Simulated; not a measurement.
**TiF+ (triplet): PBE, r2SCAN, PBE0, B3LYP, wB97M-V, B2PLYP, RPA-PBE over vertical gaps between states, def2-TZVPP**

How well do these functionals follow the top wave-function level for TiF+ (triplet) over vertical gaps between states?

Method: def2-TZVPP, all electrons in the functionals, frozen cores in the correlation of double hybrids and RPA; program: unnamed code, Gaussian basis.

The runs, in order: PBE, r2SCAN, PBE0, B3LYP, wB97M-V, B2PLYP, RPA-PBE, at charge 1, triplet; charge 1, singlet; charge 1, quintet.

10 further runs of the same task are left out: 6 for a known fault of the program, 4 set aside as unsound or not needed.

### 1 What is computed

The geometry is a PBE0/def2-TZVP stationary point (not a proven minimum).

2 atoms, charge 1, spin multiplicity 3.

Atoms are counted from 1 here; the program's logs count them from 0.

Bond lengths: Ti1–F2 1.739 Å.

No dispersion term is added; wB97M-V holds VV10 nonlocal correlation. B3LYP takes the VWN-RPA correlation.

The geometry shown and the zero of energy belong to the point charge 1, triplet. The yardstick, UCCSD(T), and other wave-function levels (R restricted, U unrestricted, valence and pair active spaces) come from earlier runs.

### 2 PBE, charge 1, triplet

The input, in.yaml:

```yaml
crystal:
  periodic: [false, false, false]
  atoms:
    - {symbol: Ti, position_ang: [0.000000, 0.000000, 0.000000]}
    - {symbol: F, position_ang: [0.000000, 0.000000, 1.738600]}
basis:
  gaussian: {orbitals: def2-TZVPP}
total_charge: 1
magnetization: {spin_polarized: true, initial_magnetization: 2}
hamiltonian: {xc: {name: PBE}}
output: {orbitals: {seedname: orbitals}}
```

Run with:

```console
> dft run in.yaml --threads 2 --pin off --events-out ev --progress --plain --max-ram 16896MiB --backend cuda --devices 0, --max-vram 18GiB
```

Standard output:

```text
Functional definition: PBE
  name "PBE"
  cite "Perdew, Burke & Ernzerhof, Phys. Rev. Lett. 77, 3865 (1996) doi:10.1103/PhysRevLett.77.3865"
  parent pbe
  parameter kappa = 0.804
  parameter beta = 0.06672455060314922
  exchange = pbe_x(kappa = kappa, mu = beta*pi^2/3)
  correlation = pbe_c(beta = beta)
588 factors; their error is unknown
mean field evaluation 1: about -25795.5922 eV, gradient 8.5e1 eV
mean field evaluation 2: about -25448.0978 eV, gradient 1.9e2 eV
mean field evaluation 4: about -25813.0987 eV, gradient 2.9e1 eV
mean field evaluation 8: about -25817.1044 eV, gradient 9.6e-1 eV
mean field evaluation 16: about -25817.1189 eV, gradient 6.5e-2 eV
mean field evaluation 32: about -25817.1878 eV, gradient 2.1e-5 eV
mean field evaluation 64: about -25817.0811 eV, gradient 4.1e-1 eV
mean field evaluation 96: about -25816.9485 eV, gradient 1.9e-2 eV
mean field evaluation 128: about -25816.9077 eV, gradient 1.2e-6 eV
mean field evaluation 160: about -25816.9590 eV, gradient 7.2e-1 eV
mean field evaluation 192: about -25816.9427 eV, gradient 6.0e-1 eV
mean field -25817.18779456 eV, -948.7641519318 hartree, gradient 7.3e-6 eV, S^2 2.004368; 18 other end points of the search recorded, 0 dependent functions left out
reference -25817.18784469 eV, -948.7641537741 hartree; 16, 14 occupied and 79, 81 virtual orbitals, 588 factors
Total energy: -25817.18784469 eV, -948.7641537741 hartree
```

It took 10 s on 1 × H100 (card shared with other runs) with 2 threads of AMD EPYC 7R13, shared host; peak host memory 0.82 GiB.

From the report: ⟨S²⟩ of the determinant 2.004 (pure triplet: 2.00).

### 3 PBE, charge 1, singlet

Changes to in.yaml since step 2:

```diff
@@ -8,3 +8,3 @@
 total_charge: 1
-magnetization: {spin_polarized: true, initial_magnetization: 2}
+magnetization: {spin_polarized: true, initial_magnetization: 0}
 hamiltonian: {xc: {name: PBE}}
```

Run with:

```console
> dft run in.yaml --threads 1 --pin off --events-out ev --progress --plain --max-ram 2816MiB --backend cpu
```

Standard output, cut to the lines that bear on the results:

```text
Functional definition: PBE
  name "PBE"
  cite "Perdew, Burke & Ernzerhof, Phys. Rev. Lett. 77, 3865 (1996) doi:10.1103/PhysRevLett.77.3865"
  parent pbe
[...]
588 factors; their error is unknown
[...]
mean field -25816.84045105 eV, -948.7513872933 hartree, gradient 5.2e-6 eV, S^2 1.000690; 27 other end points of the search recorded, 0 dependent functions left out
reference -25816.84049929 eV, -948.7513890659 hartree; 15, 15 occupied and 80, 80 virtual orbitals, 588 factors
Total energy: -25816.84049929 eV, -948.7513890659 hartree
```

Wall time 36 s (1 thread of AMD EPYC 7R13, shared host).

From the report: ⟨S²⟩ of the determinant 1.001 (pure singlet: 0.00). The determinant is far from a pure spin state, so its energy mixes those of several spin states (harmless only where they are near-degenerate, as at dissociation).

From charge 1, triplet: +0.347 eV.

### 4 PBE, charge 1, quintet

Changes to in.yaml since step 3:

```diff
@@ -8,3 +8,3 @@
 total_charge: 1
-magnetization: {spin_polarized: true, initial_magnetization: 0}
+magnetization: {spin_polarized: true, initial_magnetization: 4}
 hamiltonian: {xc: {name: PBE}}
```

Run with:

```console
> dft run in.yaml --threads 2 --pin off --events-out ev --progress --plain --max-ram 16896MiB --backend cuda --devices 0, --max-vram 18GiB
```

Standard output, cut to the lines that bear on the results:

```text
Functional definition: PBE
  name "PBE"
  cite "Perdew, Burke & Ernzerhof, Phys. Rev. Lett. 77, 3865 (1996) doi:10.1103/PhysRevLett.77.3865"
  parent pbe
[...]
588 factors; their error is unknown
[...]
mean field -25810.01835527 eV, -948.5006798974 hartree, gradient 3.8e-6 eV, S^2 6.001503; 31 other end points of the search recorded, 0 dependent functions left out
reference -25810.01840712 eV, -948.5006818029 hartree; 17, 13 occupied and 78, 82 virtual orbitals, 588 factors
Total energy: -25810.01840712 eV, -948.5006818029 hartree
```

Run time: 17 s. Hardware: 1 × H100 (card shared with other runs) with 2 threads of AMD EPYC 7R13, shared host; peak host memory 0.81 GiB.

From the report: ⟨S²⟩ of the determinant 6.002 (pure quintet: 6.00).

From charge 1, triplet: +7.169 eV.

### 5 r2SCAN, charge 1, triplet

The input, in.yaml:

```yaml
crystal:
  periodic: [false, false, false]
  atoms:
    - {symbol: Ti, position_ang: [0.000000, 0.000000, 0.000000]}
    - {symbol: F, position_ang: [0.000000, 0.000000, 1.738600]}
basis:
  gaussian: {orbitals: def2-TZVPP}
total_charge: 1
magnetization: {spin_polarized: true, initial_magnetization: 2}
hamiltonian: {xc: {name: r2SCAN}}
```

Launched as before.

Standard output, cut to the lines that bear on the results:

```text
Functional definition: r2SCAN
  name "r2SCAN"
  cite "Furness, Kaplan, Ning, Perdew & Sun, J. Phys. Chem. Lett. 11, 8208 (2020) doi:10.1021/acs.jpclett.0c02405"
  cite "Furness, Kaplan, Ning, Perdew & Sun, J. Phys. Chem. Lett. 11, 9248 (2020) doi:10.1021/acs.jpclett.0c03077"
  parent r2scan
[...]
588 factors; their error is unknown
[...]
mean field -25823.95682462 eV, -949.0129091981 hartree, gradient 5.2e-6 eV, S^2 2.005277; 16 other end points of the search recorded, 0 dependent functions left out
reference -25823.95684381 eV, -949.0129099034 hartree; 16, 14 occupied and 79, 81 virtual orbitals, 588 factors
Total energy: -25823.95684381 eV, -949.0129099034 hartree
```

It took 13 s on 1 × H100 (card shared with other runs) with 2 threads of AMD EPYC 7R13, shared host; peak host memory 0.85 GiB.

From the report: ⟨S²⟩ of the determinant 2.005 (pure triplet: 2.00).

### 6 r2SCAN, charge 1, singlet

Changes to in.yaml since step 5:

```diff
@@ -8,3 +8,4 @@
 total_charge: 1
-magnetization: {spin_polarized: true, initial_magnetization: 2}
+magnetization: {spin_polarized: true, initial_magnetization: 0}
 hamiltonian: {xc: {name: r2SCAN}}
+output: {forces: true}
```

Run with:

```console
> dft run in.yaml --threads 1 --pin off --events-out ev --progress --plain --max-ram 2816MiB --backend cpu
```

Standard output, cut to the lines that bear on the results:

```text
Functional definition: r2SCAN
  name "r2SCAN"
  cite "Furness, Kaplan, Ning, Perdew & Sun, J. Phys. Chem. Lett. 11, 8208 (2020) doi:10.1021/acs.jpclett.0c02405"
  cite "Furness, Kaplan, Ning, Perdew & Sun, J. Phys. Chem. Lett. 11, 9248 (2020) doi:10.1021/acs.jpclett.0c03077"
  parent r2scan
[...]
588 factors; their error is unknown
[...]
mean field -25823.56730117 eV, -948.9985944753 hartree, gradient 6.4e-9 eV, S^2 1.001765; 23 other end points of the search recorded, 0 dependent functions left out
[...]
reference -25823.56732071 eV, -948.9985951935 hartree; 15, 15 occupied and 80, 80 virtual orbitals, 588 factors
Total energy: -25823.56732071 eV, -948.9985951935 hartree
Atom 0 at     0.000000     0.000000     0.000000 Å, force     0.000000     0.000000     0.805137 eV/Å
Atom 1 at     0.000000     0.000000     1.738600 Å, force    -0.000000    -0.000000    -0.805137 eV/Å
Dipole moment:    -0.000000    -0.000000    -1.269355 e Å
```

It took 3 min on 1 thread of AMD EPYC 7R13, shared host; peak memory 0.29 GiB.

From the report: ⟨S²⟩ of the determinant 1.002 (pure singlet: 0.00). The determinant is far from a pure spin state, so its energy mixes those of several spin states (harmless only where they are near-degenerate, as at dissociation).

From charge 1, triplet: +0.390 eV.

### 7 r2SCAN, charge 1, quintet

Changes to in.yaml since step 6:

```diff
@@ -8,4 +8,3 @@
 total_charge: 1
-magnetization: {spin_polarized: true, initial_magnetization: 0}
+magnetization: {spin_polarized: true, initial_magnetization: 4}
 hamiltonian: {xc: {name: r2SCAN}}
-output: {forces: true}
```

Run with:

```console
> dft run in.yaml --threads 2 --pin off --events-out ev --progress --plain --max-ram 16896MiB --backend cuda --devices 0, --max-vram 18GiB
```

Standard output, cut to the lines that bear on the results:

```text
Functional definition: r2SCAN
  name "r2SCAN"
  cite "Furness, Kaplan, Ning, Perdew & Sun, J. Phys. Chem. Lett. 11, 8208 (2020) doi:10.1021/acs.jpclett.0c02405"
  cite "Furness, Kaplan, Ning, Perdew & Sun, J. Phys. Chem. Lett. 11, 9248 (2020) doi:10.1021/acs.jpclett.0c03077"
  parent r2scan
[...]
588 factors; their error is unknown
[...]
mean field -25817.19167941 eV, -948.7642946974 hartree, gradient 2.8e-6 eV, S^2 6.003230; 37 other end points of the search recorded, 0 dependent functions left out
reference -25817.19169873 eV, -948.7642954073 hartree; 17, 13 occupied and 78, 82 virtual orbitals, 588 factors
Total energy: -25817.19169873 eV, -948.7642954073 hartree
```

It took 21 s on 1 × H100 (card shared with other runs) with 2 threads of AMD EPYC 7R13, shared host; peak host memory 0.84 GiB.

From the report: ⟨S²⟩ of the determinant 6.003 (pure quintet: 6.00).

From charge 1, triplet: +6.765 eV.

### 8 PBE0, charge 1, triplet

Changes to in.yaml since step 7:

```diff
@@ -8,3 +8,4 @@
 total_charge: 1
-magnetization: {spin_polarized: true, initial_magnetization: 4}
-hamiltonian: {xc: {name: r2SCAN}}
+magnetization: {spin_polarized: true, initial_magnetization: 2}
+hamiltonian: {xc: {name: PBE0}}
+output: {orbitals: {seedname: orbitals}}
```

Same command.

Standard output, cut to the lines that bear on the results:

```text
Functional definition: PBE0
  name "PBE0"
  cite "Adamo & Barone, J. Chem. Phys. 110, 6158 (1999) doi:10.1063/1.478522"
  cite "Perdew, Burke & Ernzerhof, Phys. Rev. Lett. 77, 3865 (1996) doi:10.1103/PhysRevLett.77.3865"
  parent pbe
[...]
668 factors; their error is unknown
[...]
mean field -25817.94830758 eV, -948.7921002697 hartree, gradient 8.9e-6 eV, S^2 2.003513; 8 other end points of the search recorded, 0 dependent functions left out
reference -25817.94834475 eV, -948.7921016357 hartree; 16, 14 occupied and 79, 81 virtual orbitals, 668 factors
Total energy: -25817.94834475 eV, -948.7921016357 hartree
```

Wall time 4.1 s (1 × H100 (card shared with other runs) with 2 threads of AMD EPYC 7R13, shared host); peak host memory 0.83 GiB.

From the report: ⟨S²⟩ of the determinant 2.004 (pure triplet: 2.00).

Orbitals, density, ELF and potential are computed afterwards from the orbital file.

Frontier orbitals at PBE0/def2-TZVPP (alpha spin), with the share of their density that lies nearest to each atom:

```
orbital  energy (eV)           lies on
   HOMO       -12.43          Ti1 95 %
   LUMO        -8.89  Ti1 92 %; F2 8 %
```

ELF in a plane through or near 2 of the atoms.

Ten even steps from '0' (0.00) to '9' (0.84):
```
0000000000000000000000000000
0000000000000000000000000000
0000000000000000000000000000
0000000000000000000000000000
0000000000000000111000000000
0000000000011002333210000000
0000000002353114676531100000
0000000036897227999852100000
0000000478798338999974200000
0000001686647439536985310000
0000001686857439525985310000
0000001598666339999974200000
0000011589963127999852100000
0000023566520015776531100000
0000134543200003443210000000
0000133431100001211000000000
0000023321000000110000000000
0000001110000000000000000000
0000000000000000000000000000
0000000000000000000000000000
```
The map spans 6.9 Å across and 5.2 Å up, centred on the molecule. Atoms in the plane (x, y in Å): Ti1 (-0.9, 0.0), F2 (0.9, 0.0).

On the surface of density 0.002 e/bohr³ the electrostatic potential runs from 2.76 V near F2 to 13.43 V near Ti1.

The spin density lies nearest to Ti1 97 %.

### 9 PBE0, charge 1, singlet

Changes to in.yaml since step 8:

```diff
@@ -8,4 +8,4 @@
 total_charge: 1
-magnetization: {spin_polarized: true, initial_magnetization: 2}
+magnetization: {spin_polarized: true, initial_magnetization: 0}
 hamiltonian: {xc: {name: PBE0}}
-output: {orbitals: {seedname: orbitals}}
+output: {forces: true, orbitals: {seedname: orbitals}}
```

Run with:

```console
> dft run in.yaml --threads 1 --pin off --events-out ev --progress --plain --max-ram 2816MiB --backend cpu
```

Standard output, cut to the lines that bear on the results:

```text
Functional definition: PBE0
  name "PBE0"
  cite "Adamo & Barone, J. Chem. Phys. 110, 6158 (1999) doi:10.1063/1.478522"
  cite "Perdew, Burke & Ernzerhof, Phys. Rev. Lett. 77, 3865 (1996) doi:10.1103/PhysRevLett.77.3865"
  parent pbe
[...]
668 factors; their error is unknown
[...]
mean field -25817.55286146 eV, -948.7775678929 hartree, gradient 2.0e-10 eV, S^2 1.001309; 13 other end points of the search recorded, 0 dependent functions left out
[...]
reference -25817.55289787 eV, -948.7775692310 hartree; 15, 15 occupied and 80, 80 virtual orbitals, 668 factors
Total energy: -25817.55289787 eV, -948.7775692310 hartree
Atom 0 at     0.000000     0.000000     0.000000 Å, force    -0.000000     0.000000     0.507718 eV/Å
Atom 1 at     0.000000     0.000000     1.738600 Å, force     0.000000    -0.000000    -0.507718 eV/Å
Dipole moment:    -0.004021    -0.000004    -1.322071 e Å
```

Wall time 35 s (1 thread of AMD EPYC 7R13, shared host); peak memory 0.29 GiB.

From the report: ⟨S²⟩ of the determinant 1.001 (pure singlet: 0.00). The determinant is far from a pure spin state, so its energy mixes those of several spin states (harmless only where they are near-degenerate, as at dissociation).

From charge 1, triplet: +0.395 eV.

### 10 PBE0, charge 1, quintet

Changes to in.yaml since step 9:

```diff
@@ -8,4 +8,4 @@
 total_charge: 1
-magnetization: {spin_polarized: true, initial_magnetization: 0}
+magnetization: {spin_polarized: true, initial_magnetization: 4}
 hamiltonian: {xc: {name: PBE0}}
-output: {forces: true, orbitals: {seedname: orbitals}}
+output: {orbitals: {seedname: orbitals}}
```

Run with:

```console
> dft run in.yaml --threads 2 --pin off --events-out ev --progress --plain --max-ram 16896MiB --backend cuda --devices 0, --max-vram 18GiB
```

Standard output, cut to the lines that bear on the results:

```text
Functional definition: PBE0
  name "PBE0"
  cite "Adamo & Barone, J. Chem. Phys. 110, 6158 (1999) doi:10.1063/1.478522"
  cite "Perdew, Burke & Ernzerhof, Phys. Rev. Lett. 77, 3865 (1996) doi:10.1103/PhysRevLett.77.3865"
  parent pbe
[...]
668 factors; their error is unknown
[...]
mean field -25811.18016749 eV, -948.5433757091 hartree, gradient 9.6e-6 eV, S^2 6.002208; 8 other end points of the search recorded, 0 dependent functions left out
reference -25811.18020627 eV, -948.5433771341 hartree; 17, 13 occupied and 78, 82 virtual orbitals, 668 factors
Total energy: -25811.18020627 eV, -948.5433771341 hartree
```

It took 6 s on 1 × H100 (card shared with other runs) with 2 threads of AMD EPYC 7R13, shared host; peak host memory 0.81 GiB.

From the report: ⟨S²⟩ of the determinant 6.002 (pure quintet: 6.00).

From charge 1, triplet: +6.768 eV.

### 11 B3LYP, charge 1, triplet

The input, in.yaml:

```yaml
crystal:
  periodic: [false, false, false]
  atoms:
    - {symbol: Ti, position_ang: [0.000000, 0.000000, 0.000000]}
    - {symbol: F, position_ang: [0.000000, 0.000000, 1.738600]}
basis:
  gaussian: {orbitals: def2-TZVPP}
total_charge: 1
magnetization: {spin_polarized: true, initial_magnetization: 2}
hamiltonian: {xc: {name: B3LYP}}
```

The command is unchanged.

Standard output, cut to the lines that bear on the results:

```text
Functional definition: B3LYP
  name "B3LYP"
  cite "Stephens, Devlin, Chabalowski & Frisch, J. Phys. Chem. 98, 11623 (1994) doi:10.1021/j100096a001"
  cite "Becke, Phys. Rev. A 38, 3098 (1988) doi:10.1103/PhysRevA.38.3098"
  cite "Lee, Yang & Parr, Phys. Rev. B 37, 785 (1988) doi:10.1103/PhysRevB.37.785"
  cite "Vosko, Wilk & Nusair, Can. J. Phys. 58, 1200 (1980) doi:10.1139/p80-159"
[...]
654 factors; their error is unknown
[...]
mean field -25826.35956527 eV, -949.1012082885 hartree, gradient 1.7e-5 eV, S^2 2.002773; 9 other end points of the search recorded, 0 dependent functions left out
reference -25826.35977444 eV, -949.1012159753 hartree; 16, 14 occupied and 79, 81 virtual orbitals, 654 factors
Total energy: -25826.35977444 eV, -949.1012159753 hartree
```

Wall time 5.5 s (1 × H100 (card shared with other runs) with 2 threads of AMD EPYC 7R13, shared host); peak host memory 0.83 GiB.

From the report: ⟨S²⟩ of the determinant 2.003 (pure triplet: 2.00).

### 12 B3LYP, charge 1, singlet

Changes to in.yaml since step 11:

```diff
@@ -8,3 +8,3 @@
 total_charge: 1
-magnetization: {spin_polarized: true, initial_magnetization: 2}
+magnetization: {spin_polarized: true, initial_magnetization: 0}
 hamiltonian: {xc: {name: B3LYP}}
```

Run with:

```console
> dft run in.yaml --threads 1 --pin off --events-out ev --progress --plain --max-ram 2816MiB --backend cpu
```

Standard output, cut to the lines that bear on the results:

```text
Functional definition: B3LYP
  name "B3LYP"
  cite "Stephens, Devlin, Chabalowski & Frisch, J. Phys. Chem. 98, 11623 (1994) doi:10.1021/j100096a001"
  cite "Becke, Phys. Rev. A 38, 3098 (1988) doi:10.1103/PhysRevA.38.3098"
  cite "Lee, Yang & Parr, Phys. Rev. B 37, 785 (1988) doi:10.1103/PhysRevB.37.785"
  cite "Vosko, Wilk & Nusair, Can. J. Phys. 58, 1200 (1980) doi:10.1139/p80-159"
[...]
654 factors; their error is unknown
[...]
mean field -25826.01780903 eV, -949.0886489783 hartree, gradient 2.8e-6 eV, S^2 1.001082; 19 other end points of the search recorded, 0 dependent functions left out
reference -25826.01801864 eV, -949.0886566813 hartree; 15, 15 occupied and 80, 80 virtual orbitals, 654 factors
Total energy: -25826.01801864 eV, -949.0886566813 hartree
```

Run time: 46 s. Hardware: 1 thread of AMD EPYC 7R13, shared host; peak memory 0.28 GiB.

From the report: ⟨S²⟩ of the determinant 1.001 (pure singlet: 0.00). The determinant is far from a pure spin state, so its energy mixes those of several spin states (harmless only where they are near-degenerate, as at dissociation).

From charge 1, triplet: +0.342 eV.

### 13 B3LYP, charge 1, quintet

Changes to in.yaml since step 12:

```diff
@@ -8,3 +8,3 @@
 total_charge: 1
-magnetization: {spin_polarized: true, initial_magnetization: 0}
+magnetization: {spin_polarized: true, initial_magnetization: 4}
 hamiltonian: {xc: {name: B3LYP}}
```

Run with:

```console
> dft run in.yaml --threads 2 --pin off --events-out ev --progress --plain --max-ram 16896MiB --backend cuda --devices 0, --max-vram 18GiB
```

Standard output, cut to the lines that bear on the results:

```text
Functional definition: B3LYP
  name "B3LYP"
  cite "Stephens, Devlin, Chabalowski & Frisch, J. Phys. Chem. 98, 11623 (1994) doi:10.1021/j100096a001"
  cite "Becke, Phys. Rev. A 38, 3098 (1988) doi:10.1103/PhysRevA.38.3098"
  cite "Lee, Yang & Parr, Phys. Rev. B 37, 785 (1988) doi:10.1103/PhysRevB.37.785"
  cite "Vosko, Wilk & Nusair, Can. J. Phys. 58, 1200 (1980) doi:10.1139/p80-159"
[...]
654 factors; their error is unknown
[...]
mean field -25819.44912068 eV, -948.8472541338 hartree, gradient 7.8e-6 eV, S^2 6.001967; 10 other end points of the search recorded, 0 dependent functions left out
reference -25819.44932305 eV, -948.8472615708 hartree; 17, 13 occupied and 78, 82 virtual orbitals, 654 factors
Total energy: -25819.44932305 eV, -948.8472615708 hartree
```

It took 7.5 s on 1 × H100 (card shared with other runs) with 2 threads of AMD EPYC 7R13, shared host; peak host memory 0.81 GiB.

From the report: ⟨S²⟩ of the determinant 6.002 (pure quintet: 6.00).

From charge 1, triplet: +6.910 eV.

### 14 wB97M-V, charge 1, triplet

Changes to in.yaml since step 13:

```diff
@@ -8,3 +8,4 @@
 total_charge: 1
-magnetization: {spin_polarized: true, initial_magnetization: 4}
-hamiltonian: {xc: {name: B3LYP}}
+magnetization: {spin_polarized: true, initial_magnetization: 2}
+hamiltonian: {xc: {name: wB97M-V}}
+output: {orbitals: {seedname: orbitals}}
```

The command is unchanged.

Standard output, cut to the lines that bear on the results:

```text
Functional definition: wB97M-V
  name "wB97M-V"
  cite "Mardirossian & Head-Gordon, J. Chem. Phys. 144, 214110 (2016) doi:10.1063/1.4952647"
  cite "Becke, J. Chem. Phys. 107, 8554 (1997) doi:10.1063/1.475007"
  cite "Vydrov & Van Voorhis, J. Chem. Phys. 133, 244103 (2010) doi:10.1063/1.3521275"
  # Of w^i u^j: cxij and so on, Table III.
[...]
  gx(w, u) = 1 - cx + cx01*u + cx10*w
  gss(w, u) = css00 + css04*u^4 + css10*w + css20*w^2 + css43*w^4*u^3
  gos(w, u) = cos00 + cos10*w + (cos20 + cos21*u)*w^2 + (cos60 + cos61*u)*w^6
[...]
      + integral(e_c_pw_mod_opposite_spin*gos(b97_w_opposite, b97_u_opposite)) + vv10(b, c)
620 factors; their error is unknown
107 factors; integrals over basis functions are off by at most 1.7e-4 eV
[...]
mean field -25823.87964649 eV, -949.0100729542 hartree, gradient 6.4e-6 eV, S^2 2.002615; 8 other end points of the search recorded, 0 dependent functions left out
reference -25823.87970223 eV, -949.0100750027 hartree; 16, 14 occupied and 79, 81 virtual orbitals, 620 factors
Total energy: -25823.87970223 eV, -949.0100750027 hartree
```

Wall time 7 s (1 × H100 (card shared with other runs) with 2 threads of AMD EPYC 7R13, shared host); peak host memory 0.93 GiB.

From the report: ⟨S²⟩ of the determinant 2.003 (pure triplet: 2.00).

(Part 1 of 2 ends here.)
